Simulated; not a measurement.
# AuBr3: a trial structure relaxed, part 2 of 3

The task: take a trial cell of AuBr3 to zero force and stress.

DFT PBE, scalar-relativistic, plane waves, PAW.

### Step 4. Another rough relaxation

The end of the coarse run is made exact in the group found at a tolerance of 0.06 Å and reduced to its primitive cell.

Input file input.yaml:

```yaml
crystal:
  lattice:
    - [3.0722711089, 0.0, 0.0]
    - [0.0, 3.0722711089, 0.0]
    - [0.0, 0.0, 11.7185932273]
  atoms:
    - { symbol: Au, position: [0.0, 0.0, 0.0] }
    - { symbol: Br, position: [0.5, 0.5, 0.816988178] }
    - { symbol: Br, position: [0.0, 0.0, 0.5] }
    - { symbol: Br, position: [0.5, 0.5, 0.183011822] }
basis:
  ecutwfc: 420
kpoints:
  mp_grid: { grid: [6, 6, 2] }
hamiltonian:
  xc: pbe
scf:
  occupations: { method: gaussian, width: 0.1 }
  lower_state_search: "off"
output:
  forces: true
  stress: true
  eigenvalues: true
relax:
  adjacent_minimum: "off"
  f_tol: 0.04
  max_steps: 70
  cell: { stress_tol: 0.4 }
```

Command:

```console
dft run input.yaml --threads 1 --pin off --max-ram 2048MiB --backend cpu --events-out ev --progress --plain --runs-dir out
```

What it wrote:

```text
Warning: RAYON_NUM_THREADS=1 ignored (pool sized by the plan → 1); use --threads N
Engine: dft, x86_64-unknown-linux-gnu
Pseudopotentials: kind: paw
Pseudopotential: Au, paw, valence charge 19, recommended cutoff 420 eV (normal), Au.paw
Pseudopotential: Br, paw, valence charge 7, recommended cutoff 420 eV (normal), Br.paw
Functional definition: PBE
  parameter kappa = 0.804
  parameter beta = 0.06672455060314922
  exchange = pbe_x(kappa = kappa, mu = beta*pi^2/3)
  correlation = pbe_c(beta = beta)
Crystal: 4 atoms, lattice volume = 110.610 Å³
Basis set: ecut = 420 eV, 2167 PW (Γ), exchange–correlation on 48×48×160 points (8 copies of the dense FFT grid, shifted against one another)
Bands: 24, of which v1, the nominal top of the filled ones, is band 20 counted from 1 (19 counted from 0)
Symmetry: 16 space group operations
Space group: P4/mmm (ITA 123), of the structure as read, at distance tolerance 4.8e-5 Å
k-points: 20 of 72
Non-local potential: Au, projectors of the file, l = 0: 3, l = 1: 2, l = 2: 2, l = 3: 1
Non-local potential: Br, projectors of the file, l = 0: 2, l = 1: 2, l = 2: 2
PAW form: soft (Blöchl's): semilocal exchange-correlation on the pseudo side does not see the compensation charge
PAW one-centre angular grid: Au, 590 points (default); XC on 64 Gauss nodes
PAW one-centre angular grid: Br, 110 points (default); XC on 64 Gauss nodes
Initial density: superposition of atomic densities (neutral atoms: chi_scale 0, normalization atom), corrected by the library's trained network
Initial wavefunctions: pseudopotential atomic-orbital guess
Functional: x = pbe(κ = 0.804, μ = 0.2195149727645171), c = pbe(β = 0.06672455060314922)
SCF iter   1: F=—  HF=-21497.420446 eV  |F-HF|=—  |Δ(HF+E_count)|=         —  Δρ=3.78e-3  dr2=7.12e-2  ethr=1.77e-3  ⟨swp⟩=6.3  Hψ=2326  notcnv=0
preconditioner: auto → LDOS  [insulator: Δε(μ)=0.189 eV  Ē_g=8.614 eV  σ=0.100 eV  W_gap=0.66  n_scr=20 (ndim 8)  ℏωp=20.0 eV  f_vac=0.081  D(μ)=2.22/eV (n_scr^D=6)  ε∞_Penn≈6.4  β→1.0]
SCF iter   2: F=—  HF=-21497.417771 eV  |F-HF|=—  |Δ(HF+E_count)|=   2.67e-3  Δρ=7.92e-4  dr2=2.74e-3  ethr=1.78e-4  ⟨swp⟩=1.4  Hψ=647  notcnv=0
SCF iter   3: F=—  HF=-21497.418138 eV  |F-HF|=—  |Δ(HF+E_count)|=   3.67e-4  Δρ=8.02e-4  dr2=3.95e-3  ethr=6.86e-6  ⟨swp⟩=2.7  Hψ=813  notcnv=0
SCF iter   4: F=—  HF=-21497.417403 eV  |F-HF|=—  |Δ(HF+E_count)|=   7.36e-4  Δρ=1.18e-4  dr2=8.19e-5  ethr=6.86e-6  ⟨swp⟩=2.0  Hψ=700  notcnv=0
SCF iter   5: F=—  HF=-21497.417387 eV  |F-HF|=—  |Δ(HF+E_count)|=   1.55e-5  Δρ=1.54e-5  dr2=7.91e-7  ethr=2.05e-7  ⟨swp⟩=2.1  Hψ=749  notcnv=0
SCF iter   6: F=-21497.417387 eV  HF=-21497.417387 eV  |F-HF|=7.83e-8  |Δ(HF+E_count)|=   4.32e-8  Δρ=9.07e-6  dr2=9.62e-8  ethr=2.50e-10  ⟨swp⟩=8.5  Hψ=2767  notcnv=0
SCF 1 converged in 6 iterations: F = -21497.417387 eV  dr2 = 9.62e-8
relax step   1: F+E_penalty+E_count = -21497.41738691 eV  Δ(F+E_penalty+E_count) = +0.000e0 eV  max|allowed force component| = 2.029e-2 eV/Å  Δτ_max = 0.0000 Å  P = +0.344 GPa  Ω = 110.610 Å³  (6 SCF iters, dr2 threshold 1.00e-7 eV, accepted)
Crystal: 4 atoms, lattice volume = 112.639 Å³
Basis set: ecut = 420 eV, 2207 PW (Γ), exchange–correlation on 48×48×160 points (8 copies of the dense FFT grid, shifted against one another)
Initial density: handed on by an earlier stage of this run
Initial wavefunctions: those handed on with the density
iter 1 solved again at ethr=3.93e-5 eV; its pass at ethr=3.10e-3 eV (dr2=1.57e-2 eV) is discarded
SCF iter   1: F=—  HF=-21497.422300 eV  |F-HF|=—  |Δ(HF+E_count)|=         —  Δρ=1.23e-3  dr2=1.55e-2  ethr=3.93e-5  ⟨swp⟩=1.8  Hψ=2616  notcnv=0
preconditioner: auto → LDOS  [metal: Δε(μ)=0.100 eV  Ē_g=8.659 eV  σ=0.100 eV  W_gap=0.43  n_scr=20 (ndim 8)  ℏωp=19.8 eV  f_vac=0.105  D(μ)=2.41/eV (n_scr^D=6)  β→1.0]
SCF iter   2: F=—  HF=-21497.422623 eV  |F-HF|=—  |Δ(HF+E_count)|=   3.24e-4  Δρ=1.09e-3  dr2=7.71e-3  ethr=3.87e-5  ⟨swp⟩=2.0  Hψ=722  notcnv=0
SCF iter   3: F=—  HF=-21497.421157 eV  |F-HF|=—  |Δ(HF+E_count)|=   1.47e-3  Δρ=2.37e-4  dr2=2.14e-4  ethr=1.93e-5  ⟨swp⟩=2.1  Hψ=652  notcnv=0
SCF iter   4: F=—  HF=-21497.421090 eV  |F-HF|=—  |Δ(HF+E_count)|=   6.69e-5  Δρ=1.70e-5  dr2=4.25e-7  ethr=5.35e-7  ⟨swp⟩=2.0  Hψ=745  notcnv=0
SCF iter   5: F=-21497.421090 eV  HF=-21497.421090 eV  |F-HF|=1.57e-8  |Δ(HF+E_count)|=   2.49e-7  Δρ=4.06e-6  dr2=2.84e-8  ethr=1.00e-9  ⟨swp⟩=7.5  Hψ=2456  notcnv=0
SCF 2 converged in 5 iterations: F = -21497.421090 eV  dr2 = 2.84e-8
relax step   2: F+E_penalty+E_count = -21497.42108986 eV  Δ(F+E_penalty+E_count) = -3.703e-3 eV  max|allowed force component| = 1.280e-2 eV/Å  Δτ_max = 0.0350 Å  P = +0.128 GPa  Ω = 112.639 Å³  energy of the carried Pulay correction = -2.038e-4 eV  (5 SCF iters, dr2 threshold 4.00e-7 eV, accepted)
Crystal: 4 atoms, lattice volume = 114.808 Å³
Basis set: ecut = 420 eV, 2287 PW (Γ), exchange–correlation on 48×48×160 points (8 copies of the dense FFT grid, shifted against one another)
iter 1 solved again at ethr=6.92e-5 eV; its pass at ethr=3.10e-3 eV (dr2=2.77e-2 eV) is discarded
SCF iter   1: F=—  HF=-21497.424331 eV  |F-HF|=—  |Δ(HF+E_count)|=         —  Δρ=1.61e-3  dr2=2.74e-2  ethr=6.92e-5  ⟨swp⟩=2.0  Hψ=2640  notcnv=0
preconditioner: auto → LDOS  [metal: Δε(μ)=0.096 eV  Ē_g=8.654 eV  σ=0.100 eV  W_gap=0.43  n_scr=28 (ndim 8)  ℏωp=19.6 eV  f_vac=0.122  D(μ)=2.62/eV (n_scr^D=10)  β→1.0]
SCF iter   2: F=—  HF=-21497.423968 eV  |F-HF|=—  |Δ(HF+E_count)|=   3.63e-4  Δρ=1.13e-3  dr2=6.64e-3  ethr=6.86e-5  ⟨swp⟩=2.0  Hψ=702  notcnv=0
SCF iter   3: F=—  HF=-21497.422549 eV  |F-HF|=—  |Δ(HF+E_count)|=   1.42e-3  Δρ=1.69e-4  dr2=1.04e-4  ethr=1.66e-5  ⟨swp⟩=2.0  Hψ=721  notcnv=0
SCF iter   4: F=—  HF=-21497.422531 eV  |F-HF|=—  |Δ(HF+E_count)|=   1.83e-5  Δρ=7.49e-5  dr2=8.86e-6  ethr=2.59e-7  ⟨swp⟩=2.2  Hψ=797  notcnv=0
SCF iter   5: F=—  HF=-21497.422542 eV  |F-HF|=—  |Δ(HF+E_count)|=   1.14e-5  Δρ=1.16e-5  dr2=1.26e-7  ethr=2.22e-8  ⟨swp⟩=2.1  Hψ=691  notcnv=0
SCF iter   6: F=—  HF=-21497.422532 eV  |F-HF|=—  |Δ(HF+E_count)|=   1.05e-5  Δρ=3.07e-6  dr2=1.28e-8  ethr=3.14e-10  ⟨swp⟩=2.4  Hψ=846  notcnv=0
SCF iter   7: F=-21497.422532 eV  HF=-21497.422532 eV  |F-HF|=3.35e-10  |Δ(HF+E_count)|=  1.24e-10  Δρ=5.02e-7  dr2=1.85e-10  ethr=6.40e-12  ⟨swp⟩=6.2  Hψ=2079  notcnv=0
SCF 3 converged in 7 iterations: F = -21497.422532 eV  dr2 = 1.85e-10
relax step   3: F+E_penalty+E_count = -21497.42253174 eV  Δ(F+E_penalty+E_count) = -1.442e-3 eV  max|allowed force component| = 1.285e-2 eV/Å  Δτ_max = 0.0449 Å  P = +0.086 GPa  Ω = 114.808 Å³  energy of the carried Pulay correction = -4.160e-4 eV  (7 SCF iters, accepted)
Initial wavefunctions: pseudopotential atomic-orbital guess (no wavefunctions were taken with the density)
iter 1 solved again at ethr=8.22e-8 eV; its pass at ethr=3.10e-3 eV (dr2=3.29e-5 eV) is discarded
SCF iter   1: F=—  HF=-21497.421889 eV  |F-HF|=—  |Δ(HF+E_count)|=         —  Δρ=1.61e-4  dr2=9.16e-7  ethr=8.22e-8  ⟨swp⟩=5.5  Hψ=4191  notcnv=0
preconditioner: auto → LDOS  [insulator: Δε(μ)=0.146 eV  Ē_g=8.654 eV  σ=0.100 eV  W_gap=0.61  n_scr=28 (ndim 8)  ℏωp=19.6 eV  f_vac=0.122  D(μ)=2.63/eV (n_scr^D=10)  ε∞_Penn≈6.1  β→1.0]
SCF iter   2: F=—  HF=-21497.422909 eV  |F-HF|=—  |Δ(HF+E_count)|=   1.02e-3  Δρ=1.05e-5  dr2=1.68e-7  ethr=2.29e-9  ⟨swp⟩=2.2  Hψ=882  notcnv=0
SCF iter   3: F=—  HF=-21497.422909 eV  |F-HF|=—  |Δ(HF+E_count)|=   8.25e-8  Δρ=7.45e-6  dr2=1.04e-7  ethr=4.21e-10  ⟨swp⟩=2.1  Hψ=873  notcnv=0
SCF iter   4: F=—  HF=-21497.422909 eV  |F-HF|=—  |Δ(HF+E_count)|=   6.88e-8  Δρ=2.46e-6  dr2=8.81e-9  ethr=2.59e-10  ⟨swp⟩=2.0  Hψ=712  notcnv=0
SCF iter   5: F=-21497.422909 eV  HF=-21497.422909 eV  |F-HF|=1.05e-9  |Δ(HF+E_count)|=   2.28e-9  Δρ=5.26e-7  dr2=1.26e-9  ethr=6.40e-12  ⟨swp⟩=7.3  Hψ=2318  notcnv=0
SCF 4 converged in 5 iterations: F = -21497.422909 eV  dr2 = 1.26e-9
relax step   4: F+E_penalty+E_count = -21497.42290908 eV  Δ(F+E_penalty+E_count) = -3.773e-4 eV  max|allowed force component| = 1.282e-2 eV/Å  Δτ_max = 0.0000 Å  P = +0.082 GPa  Ω = 114.808 Å³  stress off target by 1.68e-1 GPa  SCF on the basis re-selected at this cell (its energy is not comparable with the rows above)  (5 SCF iters)
basis re-selected at this cell: Δ(F+E_penalty+E_count) = -3.773e-4 eV, ΔP = -0.003 GPa vs the last step (what re-selecting the basis moved, of the pressure what is left beyond the Pulay correction that the steps carried, after the strain that the cell walked since its last selection, with what the two solves' SCF thresholds leave and, on support functions, any second-order correction that the steps lacked; it is no measure of the basis error at this ecutwfc). This SCF's stress stands 1.68e-1 GPa from its target on what of the cell is left free (relax.cell.stress_tol is 4.00e-1 GPa) and its largest allowed force component is 1.28e-2 eV/Å (relax.f_tol is 4.00e-2 eV/Å): within both
SCF converged after 5 iterations
Free energy (F): -21497.422909 eV
Harris-Foulkes:  -21497.422909 eV  (|F-HF|=1.05e-9)
Internal energy: -21497.409739 eV  (E = F + TS)
E sigma→0 (E₀):  -21497.416324 eV
Entropy (-TS):   -0.013170 eV (-3.292 meV/atom)
Fermi energy:    4.912356 eV
--- Per-component energies (eV) ---
  E_band       = -500.494406
  E_kinetic    = 998.941291
  E_local      = -7001.613674  (includes V_loc(G=0)·N_el)
  E_nonlocal   = 287.978590
  E_hartree    = 3095.276567
  E_xc         = -1013.958644
  E_vxc        = -576.338209  (∫ρ·V_xc dr)
  E_paw        = -16449.541579  (= ΣΔE_a)
  E_vpaw       = -400.015032  (= ΣTr[D̂ρ^β])
  E_aug_tail   = 0.001443  (compensation charges beyond the density's cutoff)
  E_ewald      = -1414.493734
  E_smearing   = -0.013170  (= −TS)
  E_closure    = -0.000000  (closes the sum)
  Σ components = -21497.422909   (vs F -21497.422909, Δ=0.00e0)
--- Forces (eV/Å), atoms counted from 1 ---
  atom   1  Au    -0.00000000     0.00000000     0.00000000
  atom   2  Br    -0.00000000     0.00000000    -0.01282267
  atom   3  Br     0.00000000     0.00000000     0.00000000
  atom   4  Br     0.00000000    -0.00000000     0.01282267
  max |Σ_I F_I| component: 3.47e-18 eV/Å
--- Stress (GPa, compression-positive) ---
        0.039845      -0.000000      -0.000000
       -0.000000       0.039845      -0.000000
       -0.000000      -0.000000       0.167520
  P = ⅓ Tr σ = 0.0824 GPa (0.824 kbar)
--- Band table (eV; the first three rows and the last of 20) ---
  k-point 0: bands = ["-99.3321", "-50.8264", "-50.8264", "-50.7985", "-10.7209", "-10.5684", "-9.5002", "-1.2082", "0.6542", "1.4013", "1.6433", "2.1483", "2.1483", "2.9312", "3.0024", "4.6267", "4.6267", "5.2396", "5.2396", "5.7595", "5.7595", "5.8471", "11.1653", "11.7854"]
  k-point 1: bands = ["-99.3321", "-50.8264", "-50.8264", "-50.7985", "-10.7199", "-10.5696", "-9.4998", "-1.2172", "0.6542", "1.5184", "1.6149", "2.1483", "2.1483", "2.8410", "2.9313", "4.6274", "4.6274", "5.2377", "5.2377", "5.7608", "5.7608", "6.0203", "10.5437", "12.3574"]
  k-point 2: bands = ["-99.3318", "-50.8387", "-50.8255", "-50.7975", "-10.5024", "-10.3764", "-9.3068", "-0.8115", "0.8286", "1.1041", "1.5723", "2.2321", "2.2506", "2.6564", "3.1017", "3.1798", "4.0292", "4.2420", "4.8839", "5.2695", "5.8991", "6.3652", "11.7960", "12.1183"]
  k-point 19: bands = ["-99.3295", "-50.8712", "-50.8712", "-50.7905", "-8.8579", "-8.7797", "-7.7810", "-0.1169", "-0.1169", "0.2481", "0.8103", "0.8103", "2.1482", "2.1482", "2.2422", "3.1216", "3.1216", "3.5232", "3.5878", "4.5261", "4.7261", "7.8522", "9.5235", "9.5235"]
--- Relaxed structure (3 steps of the walk, 3 accepted, 1 SCFs on fresh bases) ---
  F+E_penalty+E_count = -21497.42290908 eV   max|allowed force component| = 1.282e-2 eV/Å   (the final SCF, on the basis selected at the relaxed cell)
  cell:  # Å, volume = 114.8082 Å³
    - [3.0981426659319395, -2.711801223065495e-33, 7.796428516313299e-33]
    - [-2.711801223065495e-33, 3.0981426659319395, 2.457569858403105e-33]
    - [2.973799224415107e-32, 9.373932337830227e-33, 11.961067094020402]
  atoms:
    - { symbol: Au, position: [1.7523115170644848e-33, 1.954086906955644e-34, -1.3177747429038154e-82] }
    - { symbol: Br, position: [0.5, 0.5, 0.823805442991502] }
    - { symbol: Br, position: [-3.509520495048656e-33, -4.334252913924172e-34, 0.49999999999999994] }
    - { symbol: Br, position: [0.5, 0.5, 0.17619455700849784] }
```

Run time: 17 s. Hardware: 1 thread of Intel Xeon Platinum 8375C at 2.90GHz (Ice Lake), shared host; peak memory 0.42 GiB.

Step by step:

```csv
step,E - E(step 1) (eV/cell),largest force component (eV/Å),pressure (GPa),volume (Å³)
1,0.0000,0.0203,0.34,110.61
2,-0.0037,0.0128,0.13,112.64
3,-0.0051,0.0128,0.09,114.81
4,-0.0055,0.0128,0.08,114.81
```

Step 1 is the start. Step 4 repeats the geometry before it on a plane-wave basis chosen anew for that cell, so its energy need not be comparable with the rows above.

|  | before | after | change |
| --- | --- | --- | --- |
| a (Å) | 3.072 | 3.098 | +0.8 % |
| b (Å) | 3.072 | 3.098 | +0.8 % |
| c (Å) | 11.719 | 11.961 | +2.1 % |
| volume (Å³/atom) | 27.65 | 28.70 | +3.8 % |
| shortest distance (Å) | 3.053 | 3.040 | -0.4 % |
| space group (0.01 Å) | P4/mmm | P4/mmm | same |

The run keeps the 16 symmetry operations of the start, so it could not have lowered the symmetry.

[end of part 2 of 3]
